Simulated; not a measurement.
# SiWSN2: from a guess to a relaxed structure, part 2 of 3

The task: take a trial cell of SiWSN2 to zero force and stress.

DFT PBE, scalar-relativistic, plane waves, PAW.

**4. Changing settings: starting moments, xc r2scan, ecutwfc left out**

Input file input.yaml:

```yaml
crystal:
  lattice:
    - [3.4163264471, 0.0, 0.0]
    - [0.0, 3.4163264471, 0.0]
    - [0.0, 0.0, 5.9531113784]
  atoms:
    - { symbol: Si, position: [0.5, 0.5, 0.5] }
    - { symbol: W, position: [0.5, 0.5, 0.0], spin: -0.77 }
    - { symbol: S, position: [0.0, 0.0, 0.0], spin: -0.37 }
    - { symbol: "N", position: [0.5, 0.0, 0.5], spin: -0.57 }
    - { symbol: "N", position: [0.0, 0.5, 0.5], spin: -0.57 }
kpoints:
  mp_grid: { grid: [10, 10, 10] }
hamiltonian:
  xc: r2scan
scf:
  occupations: { method: gaussian, width: 0.1 }
output:
  forces: true
  eigenvalues: true
  stress: true
magnetization:
  spin_polarized: true
```

Started as:

```sh
$ dft run input.yaml --threads 1 --pin off --max-ram 2048MiB --backend cpu --events-out ev --progress --plain --runs-dir out
```

Log:

```text
Warning: RAYON_NUM_THREADS=1 ignored (pool sized by the plan → 1); use --threads N
Engine: dft, aarch64-unknown-linux-gnu
Pseudopotentials: kind: paw
Pseudopotential: Si, paw, valence charge 4, recommended cutoff 500 eV (meta_gga), Si.paw
Pseudopotential: W, paw, valence charge 14, recommended cutoff 500 eV (meta_gga), W.paw
Pseudopotential: S, paw, valence charge 6, recommended cutoff 500 eV (meta_gga), S.paw
Pseudopotential: N, paw, valence charge 5, recommended cutoff 500 eV (meta_gga), N.paw
Functional definition: r2SCAN
  parameter k0 = 0.174
  parameter k1 = 0.065
  parameter a1 = 4.9479
  exchange = r2scan_x(k0 = k0, k1 = k1, a1 = a1)
  correlation = r2scan_c
Crystal: 5 atoms, lattice volume = 69.480 Å³
Basis set: ecut = 500 eV, 1765 PW (Γ), exchange–correlation on 100×100×180 points (64 copies of the dense FFT grid, shifted against one another)
Bands: 24, of which v1, the nominal top of the filled ones, is band 17 counted from 1 (16 counted from 0)
Symmetry: 16 space group operations
Space group: P4/mmm (ITA 123), of the structure as read, at distance tolerance 4.1e-5 Å
Magnetic group: BNS 123.339 (UNI 999), of the structure as read, at distance tolerance 4.1e-5 Å
k-points: 126 of 1000
Non-local potential: Si, projectors of the file, l = 0: 2, l = 1: 2, l = 2: 2
Non-local potential: W, projectors of the file, l = 0: 3, l = 1: 2, l = 2: 2, l = 3: 1
Non-local potential: S, projectors of the file, l = 0: 2, l = 1: 2, l = 2: 2
Non-local potential: N, projectors of the file, l = 0: 2, l = 1: 2, l = 2: 1
PAW form: soft (Blöchl's): semilocal exchange-correlation on the pseudo side does not see the compensation charge
PAW frozen core: Si, regenerated for the run's functional (the file was generated under x = pbe(κ = 0.804, μ = 0.2195149727645171), c = pbe(β = 0.06672455060314922))
PAW frozen core: W, regenerated for the run's functional (the file was generated under x = pbe(κ = 0.804, μ = 0.2195149727645171), c = pbe(β = 0.06672455060314922))
PAW frozen core: S, regenerated for the run's functional (the file was generated under x = pbe(κ = 0.804, μ = 0.2195149727645171), c = pbe(β = 0.06672455060314922))
PAW frozen core: N, regenerated for the run's functional (the file was generated under x = pbe(κ = 0.804, μ = 0.2195149727645171), c = pbe(β = 0.06672455060314922))
PAW one-centre angular grid: Si, 302 points (default); XC on 160 Gauss nodes
PAW one-centre angular grid: W, 590 points (default); XC on 160 Gauss nodes
PAW one-centre angular grid: S, 302 points (default); XC on 160 Gauss nodes
PAW one-centre angular grid: N, 302 points (default); XC on 160 Gauss nodes
Initial density: superposition of atomic densities (chi_scale 0.1, normalization cell, long waves kept (reshape's long-wave potential 0.23 eV rms))
Starting moments: Σ|m| = 2.28 μB on 4 of 5 sites
Initial wavefunctions: pseudopotential atomic-orbital guess
Functional: x = r2scan, c = r2scan; τ floored in thin density (d = 2e-4 eV/Å³)
SCF iter   1: F=—  HF=-12698.621773 eV  |F-HF|=—  |Δ(HF+E_count)|=         —  Δρ=3.56e-2 (↑3.56e-2 ↓2.67e-2)  dr2=1.53e0  dr2_τ=6.94e-2  dr2_m=7.44e-2  M=-1.497 μB ∫|m|=1.532 μB  β_m=0.87  ethr=3.10e-3  ⟨swp⟩=6.2  Hψ=31207  notcnv=0
Mixer restart at iter 1: flushing history
preconditioner: auto → Kerker (q_TF=auto, 2.422 Å⁻¹)  [metal: Δε(μ)=0.002 eV  Ē_g=10.331 eV  σ=0.100 eV  W_gap=0.01  n_scr=16 (ndim 8)  ℏωp=22.7 eV  f_vac=0.000  D(μ)=3.96/eV (n_scr^D=38)]
spin=Collinear: Kerker preconditioning applied to the charge; magnetization (m = ρ↑ − ρ↓) channel mixes plain (no charge-response kernel on spin).
SCF iter   2: F=—  HF=-12702.567689 eV  |F-HF|=—  |Δ(HF+E_count)|=    3.95e0  Δρ=2.60e-2 (↑2.60e-2 ↓2.33e-2)  dr2=1.32e0  dr2_τ=5.31e-3  dr2_m=1.06e-2  M=-1.434 μB ∫|m|=1.494 μB  β_m=1.00  ethr=3.10e-3  ⟨swp⟩=2.0  Hψ=9217  notcnv=0  defer=342  κ⁻¹=1.0e0(r=1)
SCF iter   3: F=—  HF=-12705.211939 eV  |F-HF|=—  |Δ(HF+E_count)|=    2.64e0  Δρ=1.93e-2 (↑1.93e-2 ↓1.88e-2)  dr2=1.17e0  dr2_τ=2.87e-3  dr2_m=3.13e-3  M=-1.445 μB ∫|m|=1.545 μB  β_m=1.00  ethr=3.10e-3  ⟨swp⟩=2.0  Hψ=6928  notcnv=0  defer=344  κ⁻¹=8.1e-2(r=2)
SCF iter   4: F=—  HF=-12706.748588 eV  |F-HF|=—  |Δ(HF+E_count)|=    1.54e0  Δρ=1.34e-2 (↑1.34e-2 ↓1.19e-2)  dr2=6.77e-1  dr2_τ=1.14e-3  dr2_m=1.78e-3  M=-1.575 μB ∫|m|=1.700 μB  β_m=1.00  ethr=3.10e-3  ⟨swp⟩=2.0  Hψ=9211  notcnv=0  defer=348  κ⁻¹=4.5e-2(r=3)
SCF iter   5: F=—  HF=-12707.262867 eV  |F-HF|=—  |Δ(HF+E_count)|=   5.14e-1  Δρ=6.59e-3 (↑5.59e-3 ↓6.59e-3)  dr2=7.07e-2  dr2_τ=6.57e-4  dr2_m=3.37e-3  M=-1.792 μB ∫|m|=1.936 μB  β_m=1.00  ethr=1.99e-3  ⟨swp⟩=2.4  Hψ=10231  notcnv=0  defer=350  κ⁻¹=4.6e-3(r=4)
SCF iter   6: F=—  HF=-12707.336579 eV  |F-HF|=—  |Δ(HF+E_count)|=         —  Δρ=6.71e-3 (↑3.75e-3 ↓6.71e-3)  dr2=3.06e-2  dr2_τ=1.47e-3  dr2_m=8.50e-3  M=-1.949 μB ∫|m|=2.110 μB  β_m=1.00  ethr=2.08e-4  ⟨swp⟩=2.4  Hψ=11608  notcnv=0  defer=342
Mixer restart at iter 6: flushing history
SCF iter   7: F=—  HF=-12707.371771 eV  |F-HF|=—  |Δ(HF+E_count)|=   3.52e-2  Δρ=5.50e-3 (↑3.40e-3 ↓5.50e-3)  dr2=2.22e-2  dr2_τ=9.35e-4  dr2_m=6.53e-3  M=-2.130 μB ∫|m|=2.288 μB  β_m=1.00  ethr=9.00e-5  ⟨swp⟩=1.5  Hψ=6534  notcnv=0  defer=350  κ⁻¹=1.0e0(r=1)
SCF iter   8: F=—  HF=-12707.420251 eV  |F-HF|=—  |Δ(HF+E_count)|=   4.85e-2  Δρ=4.29e-3 (↑3.87e-3 ↓4.29e-3)  dr2=1.86e-2  dr2_τ=6.84e-4  dr2_m=6.52e-3  M=-2.539 μB ∫|m|=2.690 μB  β_m=1.00  ethr=6.53e-5  ⟨swp⟩=2.0  Hψ=11199  notcnv=0  defer=350  κ⁻¹=2.7e-2(r=2)
SCF iter   9: F=—  HF=-12707.419791 eV  |F-HF|=—  |Δ(HF+E_count)|=   4.59e-4  Δρ=4.12e-3 (↑3.95e-3 ↓4.12e-3)  dr2=1.87e-2  dr2_τ=7.08e-4  dr2_m=6.33e-3  M=-2.580 μB ∫|m|=2.729 μB  β_m=1.00  ethr=5.46e-5  ⟨swp⟩=1.1  Hψ=7144  notcnv=0  defer=335  κ⁻¹=4.5e-3(r=3)
SCF iter  10: F=—  HF=-12707.420319 eV  |F-HF|=—  |Δ(HF+E_count)|=   5.28e-4  Δρ=3.98e-3 (↑3.89e-3 ↓3.98e-3)  dr2=1.87e-2  dr2_τ=6.50e-4  dr2_m=5.86e-3  M=-2.593 μB ∫|m|=2.744 μB  β_m=1.00  ethr=5.46e-5  ⟨swp⟩=1.0  Hψ=6182  notcnv=0  defer=332  κ⁻¹=7.9e-4(r=4)
SCF iter  11: F=—  HF=-12707.412461 eV  |F-HF|=—  |Δ(HF+E_count)|=   7.86e-3  Δρ=4.08e-3 (↑3.00e-3 ↓4.08e-3)  dr2=1.35e-2  dr2_τ=6.17e-4  dr2_m=4.83e-3  M=-2.596 μB ∫|m|=2.758 μB  β_m=1.00  ethr=5.46e-5  ⟨swp⟩=2.3  Hψ=8537  notcnv=0  defer=332  κ⁻¹=6.6e-4(r=5)
SCF iter  12: F=—  HF=-12707.386493 eV  |F-HF|=—  |Δ(HF+E_count)|=   2.60e-2  Δρ=4.56e-3 (↑4.56e-3 ↓4.19e-3)  dr2=7.63e-3  dr2_τ=1.01e-3  dr2_m=9.89e-3  M=-2.845 μB ∫|m|=3.036 μB  β_m=1.00  ethr=3.96e-5  ⟨swp⟩=3.0  Hψ=14795  notcnv=0  defer=318  κ⁻¹=5.8e-5(r=6)
SCF iter  13: F=—  HF=-12707.401978 eV  |F-HF|=—  |Δ(HF+E_count)|=   1.55e-2  Δρ=2.63e-3 (↑2.63e-3 ↓2.55e-3)  dr2=3.31e-3  dr2_τ=3.62e-4  dr2_m=3.40e-3  M=-2.788 μB ∫|m|=2.962 μB  β_m=1.00  ethr=2.25e-5  ⟨swp⟩=2.1  Hψ=11512  notcnv=0  defer=305  κ⁻¹=5.4e-5(r=7)
SCF iter  14: F=—  HF=-12707.410504 eV  |F-HF|=—  |Δ(HF+E_count)|=   8.53e-3  Δρ=9.97e-4 (↑9.15e-4 ↓9.97e-4)  dr2=1.59e-3  dr2_τ=2.53e-5  dr2_m=2.55e-4  M=-2.687 μB ∫|m|=2.842 μB  β_m=1.00  ethr=9.73e-6  ⟨swp⟩=2.1  Hψ=10821  notcnv=0  defer=305  κ⁻¹=4.8e-5(r=8)
SCF iter  15: F=—  HF=-12707.409605 eV  |F-HF|=—  |Δ(HF+E_count)|=   8.98e-4  Δρ=6.11e-4 (↑6.11e-4 ↓5.76e-4)  dr2=5.64e-4  dr2_τ=1.66e-5  dr2_m=1.10e-4  M=-2.664 μB ∫|m|=2.814 μB  β_m=1.00  ethr=4.67e-6  ⟨swp⟩=2.0  Hψ=10296  notcnv=0  defer=304  κ⁻¹=4.0e-5(r=8)
SCF iter  16: F=—  HF=-12707.409251 eV  |F-HF|=—  |Δ(HF+E_count)|=   3.55e-4  Δρ=4.40e-4 (↑4.40e-4 ↓2.24e-4)  dr2=6.17e-5  dr2_τ=3.53e-6  dr2_m=5.57e-5  M=-2.694 μB ∫|m|=2.852 μB  β_m=1.00  ethr=1.66e-6  ⟨swp⟩=2.3  Hψ=9328  notcnv=0  defer=304  κ⁻¹=3.2e-5(r=8)
SCF iter  17: F=—  HF=-12707.409443 eV  |F-HF|=—  |Δ(HF+E_count)|=   1.92e-4  Δρ=2.11e-4 (↑2.11e-4 ↓1.17e-4)  dr2=3.10e-5  dr2_τ=6.56e-7  dr2_m=5.57e-6  M=-2.693 μB ∫|m|=2.851 μB  β_m=1.00  ethr=1.82e-7  ⟨swp⟩=2.3  Hψ=10474  notcnv=0  defer=304  κ⁻¹=5.8e-5(r=8)
SCF iter  18: F=—  HF=-12707.409473 eV  |F-HF|=—  |Δ(HF+E_count)|=   2.97e-5  Δρ=1.06e-4 (↑1.06e-4 ↓9.23e-5)  dr2=1.67e-5  dr2_τ=1.09e-7  dr2_m=2.79e-7  M=-2.690 μB ∫|m|=2.847 μB  β_m=1.00  ethr=9.12e-8  ⟨swp⟩=2.0  Hψ=10141  notcnv=0  defer=304  κ⁻¹=3.0e-5(r=8)
SCF iter  19: F=—  HF=-12707.409493 eV  |F-HF|=—  |Δ(HF+E_count)|=   2.08e-5  Δρ=4.89e-5 (↑4.89e-5 ↓4.88e-5)  dr2=4.20e-6  dr2_τ=5.87e-8  dr2_m=3.03e-7  M=-2.687 μB ∫|m|=2.843 μB  β_m=1.00  ethr=4.90e-8  ⟨swp⟩=2.0  Hψ=10289  notcnv=0  defer=302  κ⁻¹=9.2e-6(r=8)
SCF iter  20: F=—  HF=-12707.409492 eV  |F-HF|=—  |Δ(HF+E_count)|=   1.25e-6  Δρ=2.64e-5 (↑2.64e-5 ↓1.75e-5)  dr2=6.72e-7  dr2_τ=1.10e-8  dr2_m=1.04e-7  M=-2.688 μB ∫|m|=2.845 μB  β_m=1.00  ethr=1.24e-8  ⟨swp⟩=2.0  Hψ=9919  notcnv=0  defer=302  κ⁻¹=3.9e-5(r=8)
SCF iter  21: F=—  HF=-12707.409491 eV  |F-HF|=—  |Δ(HF+E_count)|=   7.11e-7  Δρ=1.09e-5 (↑1.09e-5 ↓9.21e-6)  dr2=1.34e-7  dr2_τ=1.95e-9  dr2_m=1.66e-8  M=-2.688 μB ∫|m|=2.845 μB  β_m=1.00  ethr=1.98e-9  ⟨swp⟩=2.0  Hψ=10229  notcnv=0  defer=302  κ⁻¹=9.6e-6(r=8)
SCF iter  22: F=—  HF=-12707.409492 eV  |F-HF|=—  |Δ(HF+E_count)|=   3.81e-7  Δρ=5.41e-6 (↑5.41e-6 ↓5.26e-6)  dr2=5.24e-8  dr2_τ=5.37e-10  dr2_m=1.07e-9  M=-2.688 μB ∫|m|=2.845 μB  β_m=1.00  ethr=3.94e-10  ⟨swp⟩=2.1  Hψ=10390  notcnv=0  defer=302  κ⁻¹=6.7e-6(r=8)
SCF iter  23: F=—  HF=-12707.409492 eV  |F-HF|=—  |Δ(HF+E_count)|=   7.73e-8  Δρ=4.20e-6 (↑4.20e-6 ↓4.10e-6)  dr2=1.28e-8  dr2_τ=1.01e-9  dr2_m=7.37e-9  M=-2.688 μB ∫|m|=2.845 μB  β_m=1.00  ethr=1.54e-10  ⟨swp⟩=7.5  Hψ=28394  notcnv=0  κ⁻¹=1.2e-5(r=8)
SCF iter  24: F=-12707.409492 eV  HF=-12707.409492 eV  |F-HF|=4.01e-9  |Δ(HF+E_count)|=   2.35e-8  Δρ=2.63e-6 (↑2.14e-6 ↓2.63e-6)  dr2=6.32e-9  dr2_τ=3.42e-10  dr2_m=2.38e-9  M=-2.688 μB ∫|m|=2.845 μB  ethr=3.77e-11  ⟨swp⟩=3.2  Hψ=15718  notcnv=0
SCF 1 converged in 24 iterations: F = -12707.409492 eV  dr2 = 6.32e-9
this state was not tested for a lower state beside it, because the mixer in use, unlike msr1, does not test its closes by its own steps (another_mixer; see scf.mixing.algorithm and scf.lower_state_search)
SCF converged after 24 iterations
Magnetization: -2.6880 μB (15.6560 up, 18.3440 down)
Absolute magnetization: 2.8458 μB (∫|ρ↑−ρ↓|, with the PAW one-centre terms)
Spin contamination: 0.0369 ħ² per cell (⟨S²⟩ above its minimum at these occupations)
Per-site moments (μB) at R_I (Å): [(0.011697731314466654, 0.704617329714375), (-1.2369080496157672, 0.9964793839651839), (0.030146302321840898, 0.9964793839651839), (-0.2832357198781861, 0.704617329714375), (-0.28323571987818597, 0.704617329714375)]
Free energy (F): -12707.409492 eV
Harris-Foulkes:  -12707.409492 eV  (|F-HF|=4.01e-9)
Internal energy: -12707.398438 eV  (E = F + TS)
E sigma→0 (E₀):  -12707.403965 eV
Entropy (-TS):   -0.011054 eV (-2.211 meV/atom)
Fermi energy:    10.329380 eV
--- Per-component energies (eV) ---
  E_band       = -219.963422
  E_kinetic    = 865.044411
  E_local      = -1616.336768  (includes V_loc(G=0)·N_el)
  E_nonlocal   = 147.414646
  E_hartree    = 553.253857
  E_xc         = -509.509257
  E_vxc        = -572.174058  (∫ρ·V_xc dr)
  E_paw        = -9980.767139  (= ΣΔE_a)
  E_vpaw       = -181.155134  (= ΣTr[D̂ρ^β])
  E_aug_tail   = -0.000012  (compensation charges beyond the density's cutoff)
  E_vtau       = 30.735037  (kinetic-family band-sum trace: ∫τ·v_τ [+ j·A + Jᵃ·Aᵃ] dr)
  E_ewald      = -2165.664898
  E_core_change = -0.833278  (= ΣΔE_core)
  E_smearing   = -0.011054  (= −TS)
  E_closure    = 0.000000  (closes the sum)
  Σ components = -12707.409492   (vs F -12707.409492, Δ=0.00e0)
--- Forces (eV/Å), atoms counted from 1 ---
  atom   1  Si    -0.00000000    -0.00000000     0.00000000
  atom   2  W      0.00000000    -0.00000000     0.00000000
  atom   3  S      0.00000000     0.00000000     0.00000000
  atom   4  N      0.00000000     0.00000000     0.00000000
  atom   5  N      0.00000000     0.00000000     0.00000000
  max |Σ_I F_I| component: 5.24e-29 eV/Å
--- Stress (GPa, compression-positive) ---
       -1.708069       0.000000       0.000000
        0.000000      -1.708069       0.000000
        0.000000       0.000000       2.536528
  P = ⅓ Tr σ = -0.2932 GPa (-2.932 kbar)
--- Band table (eV; the first three rows and the last of 252) ---
  k-point 0 ↑: bands = ["-65.7820", "-29.4097", "-29.4097", "-28.7653", "-7.8641", "-5.7470", "-2.3556", "3.4161", "3.4161", "3.7935", "6.9391", "6.9647", "6.9647", "7.8438", "9.2848", "9.4199", "10.4846", "11.3078", "11.3078", "11.4643", "11.4643", "13.4440", "16.3092", "17.1522"]
  k-point 1 ↑: bands = ["-65.7820", "-29.4097", "-29.4097", "-28.7654", "-7.8582", "-5.7571", "-2.3554", "3.4156", "3.4156", "3.8413", "6.9307", "6.9620", "6.9620", "7.5881", "9.4200", "9.5641", "10.5020", "11.3170", "11.3170", "11.4705", "11.4705", "13.4327", "16.0010", "17.3547"]
  k-point 2 ↑: bands = ["-65.7820", "-29.4097", "-29.4097", "-28.7654", "-7.8423", "-5.7838", "-2.3548", "3.4141", "3.4141", "3.9788", "6.9090", "6.9549", "6.9549", "7.0935", "9.4202", "10.1356", "10.5476", "11.3366", "11.3366", "11.4913", "11.4913", "13.3890", "15.3842", "17.7874"]
  k-point 125 ↓: bands = ["-66.6431", "-30.5673", "-30.5673", "-30.4014", "-5.4802", "-5.4802", "-4.8562", "-0.9352", "4.4093", "4.4093", "4.4110", "7.2410", "7.6750", "7.8443", "7.8443", "7.9564", "7.9564", "8.2865", "10.7924", "11.2516", "12.3918", "12.5833", "14.8798", "16.8546"]
```

Run time: 2.4 min. Hardware: 1 thread of Arm Neoverse V1, shared host; peak memory 0.78 GiB.

```tsv
run	ending	energy change	pressure (GPa)	gap (eV)	abs. moment (μB)	force (eV/Å)	cycles	time
step 3	converged	-	0.0	0.00	1.18	0.00	-	13 min
variant	converged	not comparable	-0.3	0.00	2.85	0.00	24	2.4 min
```

Total energies don't compare across a change of functional; the absolute moment goes from 1.18 to 2.85 μB. The spin start and cutoff changed too.

[end of part 2 of 3]
